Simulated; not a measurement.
# Ge2H2 (triplet): one geometry, many settings at distance Ge1–H3 = 3.513 Å, part 2 of 2

Gaussian basis; the settings change from run to run. Earlier steps stand in the parts before.

### 5 BCCD/def2-SVP

Contents of in.yaml:

```yaml
crystal:
  periodic: [false, false, false]
  atoms:
    - {symbol: Ge, position_ang: [0.000000, -0.075155, 1.197924]}
    - {symbol: Ge, position_ang: [0.000000, 0.049823, -1.205494]}
    - {symbol: H, position_ang: [0.000000, 3.290746, 2.203847]}
    - {symbol: H, position_ang: [0.000000, -1.465105, -1.658241]}
basis:
  gaussian: {orbitals: def2-SVP}
magnetization: {spin_polarized: false, initial_magnetization: 2}
hamiltonian: {xc: {name: PBE0}}
correlation: {method: bccd, electrons: outside_noble_gas}
accuracy: high
scf: {lower_state_search: full}
```

Command:

```bash
dft run in.yaml --threads 1 --pin off --events-out ev --progress --plain --max-ram 2393MiB
```

The program printed:

```text
Functional definition: PBE0
  name "PBE0"
  cite "Adamo & Barone, J. Chem. Phys. 110, 6158 (1999) doi:10.1063/1.478522"
  cite "Perdew, Burke & Ernzerhof, Phys. Rev. Lett. 77, 3865 (1996) doi:10.1103/PhysRevLett.77.3865"
  parent pbe
  parameter a = 0.25
  parameter kappa = 0.804
  parameter beta = 0.06672455060314922
  exchange = (1 - a)*pbe_x(kappa = kappa, mu = beta*pi^2/3) + a*exact_x
  correlation = pbe_c(beta = beta)
1331 factors; integrals over basis functions are off by at most 9.4e-9 eV
mean field evaluation 1: about -113031.8187 eV, gradient 2.0e1 eV
mean field evaluation 2: about -113031.8196 eV, gradient 2.0e1 eV
mean field evaluation 4: about -113034.5311 eV, gradient 9.0e0 eV
mean field evaluation 8: about -113035.6808 eV, gradient 1.8e0 eV
mean field evaluation 16: about -113035.7450 eV, gradient 6.0e-2 eV
mean field evaluation 32: about -113035.7452 eV, gradient 4.5e-8 eV
mean field evaluation 64: about -113019.5140 eV, gradient 2.5e1 eV
mean field evaluation 96: about -113011.2490 eV, gradient 4.8e1 eV
mean field evaluation 128: about -113035.7452 eV, gradient 8.6e-4 eV
mean field evaluation 160: about -113035.7367 eV, gradient 4.6e-1 eV
mean field evaluation 192: about -113035.6616 eV, gradient 1.9e0 eV
mean field evaluation 224: about -113030.7016 eV, gradient 1.8e1 eV
mean field evaluation 256: about -113035.7452 eV, gradient 4.3e-8 eV
mean field -113035.74517557 eV, -4153.9870168222 hartree, gradient 4.3e-8 eV, S^2 2.000000; 11 other end points of the search recorded, 0 dependent functions left out
mean field evaluation 288: about -112960.5536 eV, gradient 7.3e-1 eV
mean field evaluation 320: about -112960.6474 eV, gradient 2.0e-1 eV
mean field evaluation 352: about -112960.5656 eV, gradient 1.8e-4 eV
mean field evaluation 384: about -112960.6620 eV, gradient 3.4e-1 eV
mean field evaluation 416: about -112959.5202 eV, gradient 2.7e0 eV
mean field evaluation 448: about -112960.1603 eV, gradient 3.7e0 eV
mean field evaluation 480: about -112960.5865 eV, gradient 2.0e-1 eV
unrestricted determinant -112960.68250077 eV, -4151.2285144028 hartree, S^2 2.6460
28 core orbitals not correlated: weight in the atoms' cores, before any rotation towards them, 0.999 or more for the frozen orbitals, at most 0.000 for the correlated occupied ones
reference -112959.88080000 eV, -4151.1990524427 hartree; 6, 4 occupied and 40, 42 virtual orbitals, 1331 factors
second order -4.15458212 eV of doubles, -0.24505098 eV of singles
cycle   1  -4.78710315 eV  change   -3.9e-1 eV  update   8.8e-2
cycle   2  -4.96151169 eV  change   -1.7e-1 eV  update   3.5e-2
cycle   3  -5.04356825 eV  change   -8.2e-2 eV  update   1.8e-2
cycle   4  -5.04929203 eV  change   -5.7e-3 eV  update   6.5e-3
cycle   5  -5.04836055 eV  change    9.3e-4 eV  update   4.2e-3
cycle   6  -5.04769860 eV  change    6.6e-4 eV  update   2.9e-3
cycle   7  -5.04739258 eV  change    3.1e-4 eV  update   2.2e-3
cycle   8  -5.04769326 eV  change   -3.0e-4 eV  update   1.8e-3
cycle   9  -5.04764358 eV  change    5.0e-5 eV  update   1.3e-3
cycle  10  -5.04745408 eV  change    1.9e-4 eV  update   9.6e-4
cycle  11  -5.04809805 eV  change   -6.4e-4 eV  update   7.3e-4
cycle  12  -5.04817333 eV  change   -7.5e-5 eV  update   4.9e-4
cycle  13  -5.04817243 eV  change    9.0e-7 eV  update   2.9e-4
cycle  14  -5.04815507 eV  change    1.7e-5 eV  update   1.8e-4
cycle  15  -5.04809002 eV  change    6.5e-5 eV  update   1.3e-4
cycle  16  -5.04807744 eV  change    1.3e-5 eV  update   1.0e-4
cycle  17  -5.04808182 eV  change   -4.4e-6 eV  update   7.7e-5
cycle  18  -5.04807225 eV  change    9.6e-6 eV  update   4.7e-5
cycle  19  -5.04804810 eV  change    2.4e-5 eV  update   2.9e-5
cycle  20  -5.04804400 eV  change    4.1e-6 eV  update   1.9e-5
cycle  21  -5.04804337 eV  change    6.3e-7 eV  update   8.9e-6
cycle  22  -5.04804486 eV  change   -1.5e-6 eV  update   4.7e-6
cycle  23  -5.04804465 eV  change    2.1e-7 eV  update   2.9e-6
cycle  24  -5.04804386 eV  change    7.9e-7 eV  update   1.9e-6
cycle  25  -5.04804356 eV  change    3.0e-7 eV  update   1.5e-6
cycle  26  -5.04804299 eV  change    5.7e-7 eV  update   1.2e-6
cycle  27  -5.04804304 eV  change   -4.3e-8 eV  update   8.5e-7
cycle  28  -5.04804300 eV  change    4.0e-8 eV  update   5.9e-7
cycle  29  -5.04804317 eV  change   -1.8e-7 eV  update   3.9e-7
cycle  30  -5.04804319 eV  change   -1.5e-8 eV  update   2.6e-7
cycle  31  -5.04804316 eV  change    3.3e-8 eV  update   1.9e-7
cycle  32  -5.04804310 eV  change    5.9e-8 eV  update   1.4e-7
cycle  33  -5.04804314 eV  change   -4.2e-8 eV  update   1.0e-7
cycle  34  -5.04804313 eV  change    1.0e-8 eV  update   7.8e-8
cycle  35  -5.04804316 eV  change   -3.0e-8 eV  update   5.8e-8
cycle  36  -5.04804316 eV  change   -5.3e-9 eV  update   5.0e-8
cycle  37  -5.04804319 eV  change   -2.2e-8 eV  update   4.3e-8
cycle  38  -5.04804319 eV  change  -9.9e-10 eV  update   3.5e-8
cycle  39  -5.04804323 eV  change   -4.3e-8 eV  update   1.1e-7
cycle  40  -5.04804324 eV  change   -8.0e-9 eV  update   4.5e-8
cycle  41  -5.04804326 eV  change   -1.9e-8 eV  update   2.2e-8
cycle  42  -5.04804326 eV  change  -1.1e-10 eV  update   1.6e-8
cycle  43  -5.04804326 eV  change   -2.1e-9 eV  update   1.2e-8
cycle  44  -5.04804326 eV  change   -1.7e-9 eV  update   8.9e-9
cycle  45  -5.04804326 eV  change    1.7e-9 eV  update   6.0e-9
cycle  46  -5.04804326 eV  change    1.2e-9 eV  update   4.3e-9
cycle  47  -5.04804326 eV  change   9.0e-10 eV  update   3.1e-9
cycle  48  -5.04804326 eV  change   3.6e-11 eV  update   2.3e-9
cycle  49  -5.04804326 eV  change  -1.8e-10 eV  update   1.9e-9
cycle  50  -5.04804326 eV  change  -2.7e-10 eV  update   1.4e-9
cycle  51  -5.04804326 eV  change  -5.0e-10 eV  update   1.0e-9
Total energy: -112964.92884326 eV, -4151.3845646108 hartree
```

It took 76 s on 1 thread of Intel Xeon Platinum 8259CL at 2.50GHz, shared host; peak memory 0.46 GiB.

From the report: correlation -5.0480 eV; largest double amplitude 0.09.

### 6 The runs in one table

Where basis and cores are those of an earlier RCCSDT(Q)/cc-pVDZ run (-112978.1397 eV), and the state is the same kind, the miss against it is given.

| level | correlated | functions | energy (eV) | from RCCSDT(Q) (meV) | time |
| --- | --- | --- | --- | --- | --- |
| CCSDT on ROHF/cc-pVDZ | outside noble gas | 64 | -112978.1192 | 20.5 | 1.8 min |
| CCSD/6-31G (beside a point charge, on PBE0 orbitals) | outside noble gas | 62 | -112959.1324 |  | 18 s |
| BCCD on UHF/cc-pVDZ | outside noble gas | 64 | -112977.8359 | 303.8 | 2 min |
| BCCD/def2-SVP (on PBE0 orbitals) | outside noble gas | 74 | -112964.9288 |  | 76 s |

### 7 Summary of results

The summary covers parts 1 to 2.

| quantity | value |
| --- | --- |
| runs | 4 |
| quickest | CCSD/6-31G (beside a point charge, on PBE0 orbitals), 18 s |
| slowest | BCCD on UHF/cc-pVDZ, 2 min |

Total energies in different bases, with other cores or another treatment of relativity can't be set against each other. BCCD on UHF/cc-pVDZ took 7 times as long as CCSD/6-31G (beside a point charge, on PBE0 orbitals); the jobs differ in more than the method. Among the correlated runs with a miss given, it spans +21 to +304 meV.
